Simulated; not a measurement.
# W: stress in a strained cell, part 2 of 2

W is deformed so: zz strain of -2 %. What stress and forces result, by LAPW, PAW and all-electron datasets made for the crystal?

DFT PBE; a database cell (COD). «Crystal datasets» are all-electron PAW datasets made for this crystal. Earlier steps stand in the parts before.

## 5. Datasets made for this crystal

Input file input.yaml:

```yaml
crystal:
  lattice:
    - [0.0, 2.03, 1.9894]
    - [2.03, 0.0, 1.9894]
    - [2.03, 2.03, 0.0]
  atoms:
    - { symbol: W, position: [0.0, 0.0, 0.0] }
kpoints:
  mp_grid: { grid: [14, 14, 14] }
scf:
  occupations: { method: fermi_dirac, width: 0.05 }
hamiltonian:
  xc: pbe
  pseudopotentials: { kind: all_electron, datasets: crystal }
output:
  forces: true
  stress: true
  eigenvalues: true
  efg: { contact_densities: true }
```

Started as:

```console
dft run input.yaml --threads 1 --pin off --max-ram 3072MiB --backend cpu --events-out ev --progress --plain --runs-dir out
```

Standard output:

```text
hamiltonian.pseudopotentials.datasets: crystal makes datasets for this crystal and solves the spheres of its atoms anew in each pass: cutoff 300.0 eV, the density's 1200.0 eV; for an error of 0.50 meV an atom under PBE, 0.5 meV for the cell; an energy difference from a run of another recipe may be off by several times the error for the cell, under r2SCAN by more, where some 0.1 meV an atom stays at smaller errors; W in spheres of 1.376 Å, 6 of its electrons in bands, 22 on its site; only band paths and densities of states list, in semicore columns, the levels of the semicore shells that are solved separately: 4f of W, 5s of W, 5p of W
W: output.efg is read without spin–orbit coupling, which moves field gradients at and beside such atoms by some per cent and up to a factor of two; PAW files take it under magnetization.noncollinear and magnetization.spin_orbit
Engine: dft
Pseudopotentials: kind: all_electron
Pseudopotential: W, paw, valence charge 28, recommended cutoff 300 eV (normal), Koelling and Harmon's equation, gaussian nucleus
Functional definition: PBE
  parameter kappa = 0.804
  parameter beta = 0.06672455060314922
  exchange = pbe_x(kappa = kappa, mu = beta*pi^2/3)
  correlation = pbe_c(beta = beta)
Crystal: 1 atoms, lattice volume = 16.396 Å³
Basis set: ecut = 300 eV, 181 PW (Γ), exchange–correlation on 36×36×36 points (8 copies of the dense FFT grid, shifted against one another)
Bands: 7, of which v1, the nominal top of the filled ones, is band 3 counted from 1 (2 counted from 0)
Symmetry: 16 space group operations
Space group: I4/mmm (ITA 139), of the structure as read, at distance tolerance 2.5e-5 Å
k-points: 244 of 2744
Non-local potential: W, projectors of the file, l = 0: 1, l = 1: 1, l = 2: 2
PAW form: soft (Blöchl's): semilocal exchange-correlation on the pseudo side does not see the compensation charge
PAW one-centre angular grid: W, 590 points (default); XC on its mesh's 1823 points in the sphere
Initial density: superposition of atomic densities (neutral atoms: chi_scale 0, normalization atom)
Initial wavefunctions: pseudopotential atomic-orbital guess
Functional: x = pbe(κ = 0.804, μ = 0.2195149727645171), c = pbe(β = 0.06672455060314922)
iter 1 solved again at ethr=3.62e-2 eV; its pass at ethr=1.00e-1 eV (dr2=2.17e0 eV) is discarded
SCF iter   1: F=—  HF=-439202.475583 eV  |F-HF|=—  |Δ(HF+E_count)|=         —  Δρ=1.12e-1  dr2=2.23e0  ethr=3.62e-2  ⟨swp⟩=2.0  Hψ=10674  notcnv=0
preconditioner: auto → none  [metal: Δε(μ)=0.003 eV  Ē_g=8.823 eV  σ=0.050 eV  W_gap=0.01  n_scr=0 (ndim 8)  ℏωp=22.5 eV  f_vac=0.000  D(μ)=1.12/eV (n_scr^D=14)]
iter 2 solved again at ethr=2.20e-3 eV; its pass at ethr=3.62e-2 eV (dr2=1.32e-1 eV) is discarded
SCF iter   2: F=—  HF=-439201.805669 eV  |F-HF|=—  |Δ(HF+E_count)|=   6.70e-1  Δρ=2.86e-2  dr2=1.28e-1  ethr=2.20e-3  ⟨swp⟩=2.4  Hψ=6916  notcnv=0  defer=30
SCF iter   3: F=—  HF=-439201.750369 eV  |F-HF|=—  |Δ(HF+E_count)|=   5.53e-2  Δρ=3.95e-3  dr2=1.14e-3  ethr=2.14e-3  ⟨swp⟩=2.3  Hψ=3490  notcnv=0  defer=1
SCF iter   4: F=—  HF=-439201.746979 eV  |F-HF|=—  |Δ(HF+E_count)|=   3.39e-3  Δρ=5.22e-4  dr2=9.27e-6  ethr=1.90e-5  ⟨swp⟩=2.6  Hψ=4709  notcnv=0
SCF iter   5: F=—  HF=-439201.747127 eV  |F-HF|=—  |Δ(HF+E_count)|=   1.49e-4  Δρ=1.82e-4  dr2=2.43e-6  ethr=1.54e-7  ⟨swp⟩=3.0  Hψ=4954  notcnv=0
SCF iter   6: F=—  HF=-439201.747127 eV  |F-HF|=—  |Δ(HF+E_count)|=   5.75e-7  Δρ=4.97e-5  dr2=1.36e-7  ethr=4.05e-8  ⟨swp⟩=2.0  Hψ=2498  notcnv=0
SCF iter   7: F=-439201.747127 eV  HF=-439201.747127 eV  |F-HF|=1.75e-9  |Δ(HF+E_count)|=   2.40e-8  Δρ=5.20e-6  dr2=4.04e-9  ethr=2.26e-9  ⟨swp⟩=2.5  Hψ=2635  notcnv=0
SCF 1 converged in 7 iterations: F = -439201.747127 eV  dr2 = 4.04e-9
  Residual-converged pass: ⟨swp⟩=3.4  Hψ=3309  notcnv=0  max |occ|·‖R‖ = 3.7e-6 eV (tolerance 3.7e-6 eV)  dr2=4.27e-9  dr2_onsite=1.06e-9  max |Δocc| = 3.5e-9
SCF converged after 7 iterations
Free energy (F): -439201.747127 eV
Harris-Foulkes:  -439201.747127 eV  (|F-HF|=1.75e-9)
Internal energy: -439201.736891 eV  (E = F + TS)
E sigma→0 (E₀):  -439201.742009 eV
Entropy (-TS):   -0.010236 eV (-10.236 meV/atom)
Past the cutoff: the bands carry plane waves up to 1.75 times it, of which those up to 1.5 times it add -0.000138 eV an atom, each by itself; the spheres take 0.000098 eV an atom off the energy for waves past 1.75 times it
By the cutoff:   a pressure is off by up to 0.006 GPa (1.2 times the spheres' own share and the shells' term, over an atom's volume, and 0.004 GPa: a bound that held against runs at twice the plane waves)
Past the cutoffs: a stress includes 0.0055 GPa for waves and charges beyond them, in addition to the slope of what the spheres take
In the spheres:  the bands' charges fall short by 2.9e-8 e at most (sound up to 1e-3), those of shells solved beside the bands by 8.5e-8 e (sound up to 5e-4)
Fermi energy:    27.625822 eV
--- Per-component energies (eV) ---
  The terms above E_closure are by the made datasets' own strengths, without shells solved beside the bands.
--- Forces (eV/Å), atoms counted from 1 ---
  atom   1  W     -0.00000000     0.00000000    -0.00000000
  max |Σ_I F_I| component: 1.97e-31 eV/Å
--- Stress (GPa, compression-positive) ---
        3.280146       0.000000       0.000000
        0.000000       3.280146       0.000000
        0.000000       0.000000      -3.657808
  P = ⅓ Tr σ = 0.9675 GPa (9.675 kbar)
  It holds what live shells' own plane waves past their cutoff add
--- PAW observables at the nuclei: V_zz in 10²¹ V/m², potentials from the cell's mean, atoms counted from 1 ---
  atom   1  W  V_zz =    +1.166567   η = 0.0000   by run symmetry: allowed
            electrostatic potential = -14820.416436 V   contact ρ = 8817779.103828 e/Å³
--- Band table (eV; the first three rows and the last of 244) ---
  k-point 0: bands = ["18.6382", "26.9789", "26.9789", "27.2408", "29.9952"]
  k-point 1: bands = ["18.8623", "26.8633", "27.0822", "27.2904", "29.9112"]
  k-point 2: bands = ["19.4936", "26.4896", "27.3128", "27.5130", "29.7841"]
  k-point 243: bands = ["22.1540", "23.0681", "30.9661", "32.6258", "33.4229"]
```

It took 12 s on 1 thread of Arm Neoverse V1, shared host; peak memory 0.45 GiB.

In short: pressure 0.97 GPa; no gap; Vzz W 1.17 (η = 0.00) (10²¹ V/m²).

## 6. Side by side

Stress (GPa, compression positive):

| method | xx | yy | zz | yz | xz | xy |
| --- | --- | --- | --- | --- | --- | --- |
| LAPW | 3.28 | 3.28 | -3.66 | 0.00 | 0.00 | 0.00 |
| PAW | 3.19 | 3.19 | -3.74 | 0.00 | 0.00 | 0.00 |
| crystal datasets | 3.28 | 3.28 | -3.66 | 0.00 | 0.00 | 0.00 |

| method | pressure (GPa) | Vzz W (10²¹ V/m²) | SCF cycles, all passes |
| --- | --- | --- | --- |
| LAPW | 0.96 | – | 9 |
| PAW | 0.88 | 1.24 | 6 |
| crystal datasets | 0.97 | 1.17 | 7 |

## 7. Results

The summary covers parts 1 to 2.

| quantity | value |
| --- | --- |
| pressure | LAPW 0.96, PAW 0.88, crystal datasets 0.97 GPa |
| largest shear or deviatoric stress (LAPW) | 4.63 GPa |

**Reading.** The largest part of the stress beyond the pressure is 4.63 GPa in size, in the zz component. No run of the undeformed cell stands beside it, so the pressure holds what the given cell had before the change. PAW: stress within 0.09 GPa of LAPW. Crystal datasets: stress within 0.01 GPa of LAPW. Spin-orbit coupling is left out, though the cell holds W; in elements this heavy it can shift bands and gaps by tenths of an eV.
